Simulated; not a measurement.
# TiC (Fm-3m): calculation of the elastic constants, by script

Aim: a calculation of the elastic constants, for TiC (Fm-3m), run from a script.

The COD entry's cell or inner coordinates are ideal or old and differ from later refinements, so a difference from it is no clean test against experiment.

Computed with the Python package of the program. Level of theory: DFT PBE, plane waves, PAW.

### 1 The structure

Symmetry: Fm-3m, No. 225, cubic system. The conventional cell has a = 4.319 Å, b = 4.319 Å, c = 4.319 Å, α = 90.00°, β = 90.00°, γ = 90.00°. Around Ti (site symmetry m-3m) lie 6 C at 2.16 Å. C (site symmetry m-3m) has 6 Ti at 2.16 Å as nearest neighbours.

Input file tic.extxyz:

```xyz
2
Lattice="0.0 2.1593 2.1593 2.1593 0.0 2.1593 2.1593 2.1593 0.0" Properties=species:S:1:pos:R:3 pbc="T T T"
Ti    0.00000000    0.00000000    0.00000000
C     2.15930000    2.15930000    2.15930000
```

### 2 The code

tic_elastic.py

```python
'''Elastic constants of TiC.'''

from dataclasses import replace
import warnings

import dft
import numpy as np

warnings.simplefilter('ignore', dft.DeckWarning)

crystal = dft.Crystal.from_extxyz('tic.extxyz')

setup = (
    crystal.calculation()
    .functional('pbe')
    .occupations('fermi_dirac', width=0.1)
    .pseudopotentials('paw')
    .kpoints(17, 17, 17)
)
# first bring the cell to zero stress
rest = setup.relax(cell=True).run().lattice
relaxed = dft.Crystal(lattice=dft.Lattice.of(rest.cell_ang))
for site in rest.sites:
    relaxed = relaxed.atom(site.symbol, site.position_frac)
setup = replace(setup, crystal=relaxed)
print('relaxed volume {:.3f} A^3'.format(abs(np.linalg.det(rest.cell_ang))))
res = setup.elastic('relaxed_ion', amplitude=0.005).run()
elastic = res.elastic

print(np.array2string(np.round(elastic.c_gpa, 1) + 0.0, suppress_small=True))
print('Voigt stress of the unstrained cell (GPa, tension positive):', np.round(elastic.sigma0_gpa, 3) + 0.0)
print('smallest eigenvalue of C:', round(elastic.stability.min_eigenvalue_gpa, 1), 'GPa; tensor positive definite:', elastic.stability.min_eigenvalue_gpa > 0)
# averaged moduli need a positive definite tensor
if elastic.stability.min_eigenvalue_gpa > 0:
    for name, value in elastic.moduli.to_plain().items():
        print(f'{name:14s} {value:9.3f}')
```

### 3 The calls as engine input

The engine receives this input (first run):

```yaml
crystal:
  lattice:
    - [0.0, 2.1593, 2.1593]
    - [2.1593, 0.0, 2.1593]
    - [2.1593, 2.1593, 0.0]
  atoms:
    - { symbol: Ti, position: [0.0, 0.0, 0.0] }
    - { symbol: C, position: [0.5, 0.5, 0.5] }
kpoints:
  mp_grid:
    grid: [17, 17, 17]
hamiltonian:
  xc: pbe
  pseudopotentials:
    kind: paw
scf:
  occupations:
    method: fermi_dirac
    width: 0.1
relax:
  cell: {}
```

### 4 Launch

On the command line:

```
$ python tic_elastic.py
```

Without the output at hand: what should come out? Wanted: moves of the relaxation of run 1; energy gained in run 1; last largest force component of run 1; relaxed conventional cell of run 1; space group at the end of run 1; bulk modulus; shear modulus; least eigenvalue of C.

The runs gave:

```
                                                  quantity                                                                      value
                                             runs compared                                                                          2
                          moves of the relaxation of run 1                                                                          2
energy gained in run 1 (ahead of the last change of basis)                                                               0.6 meV/atom
                     last largest force component of run 1                                                                0.0000 eV/Å
                        relaxed conventional cell of run 1  a = 4.333 Å, b = 4.333 Å, c = 4.333 Å, α = 90.00°, β = 90.00°, γ = 90.00°
                           space group at the end of run 1                                                                      Fm-3m
                                       bulk modulus (Hill)                                                                  250.5 GPa
                                      shear modulus (Hill)                                                                  178.0 GPa
                                     least eigenvalue of C                                                                  168.1 GPa
```

What this shows: In CPU time, run 2 (elastic constants) cost about 7 times as much as run 1 (relaxation). A measured lattice constant a of TiC is 4.325 Å (ceramic; “Reflectance spectral studies of spark plasma sintered tungsten carbide pellet”, 2024, arxiv:2411.15754); the calculated 4.333 Å misses it by +0.2 %. That is the cell relaxed with PBE, without thermal expansion or zero-point motion. In run 1, the volume grew by 1.0 % over 2 moves, and the space group stayed Fm-3m. C is positive definite: mechanically stable against homogeneous strain. The ratio K/G is 1.41, on the brittle side of Pugh's 1.75. Caveats:
- No spin polarisation was allowed.
- A positive definite tensor excludes instabilities under uniform strain alone; phonons elsewhere in the zone can still be imaginary.
- Of the deposited cell: the entry's cell lengths or inner coordinates differ somewhat from later room-temperature determinations.
- Shear constants of a metal converge slowly with the k-point mesh and can be wrong in sign on a coarse one; the constants belong to the cell that was strained.

**Sources of the measured values.**

From “Reflectance spectral studies of spark plasma sintered tungsten carbide pellet”, 2024, arxiv:2411.15754, for a ceramic of TiC: lattice constant a 4.325 Å.

Run times: 3 timed runs behind this (inputs of 2 atoms) took 10 to 82 s of wall time each, on one thread of Arm Neoverse V1. The hosts were shared, and the program was a development build.
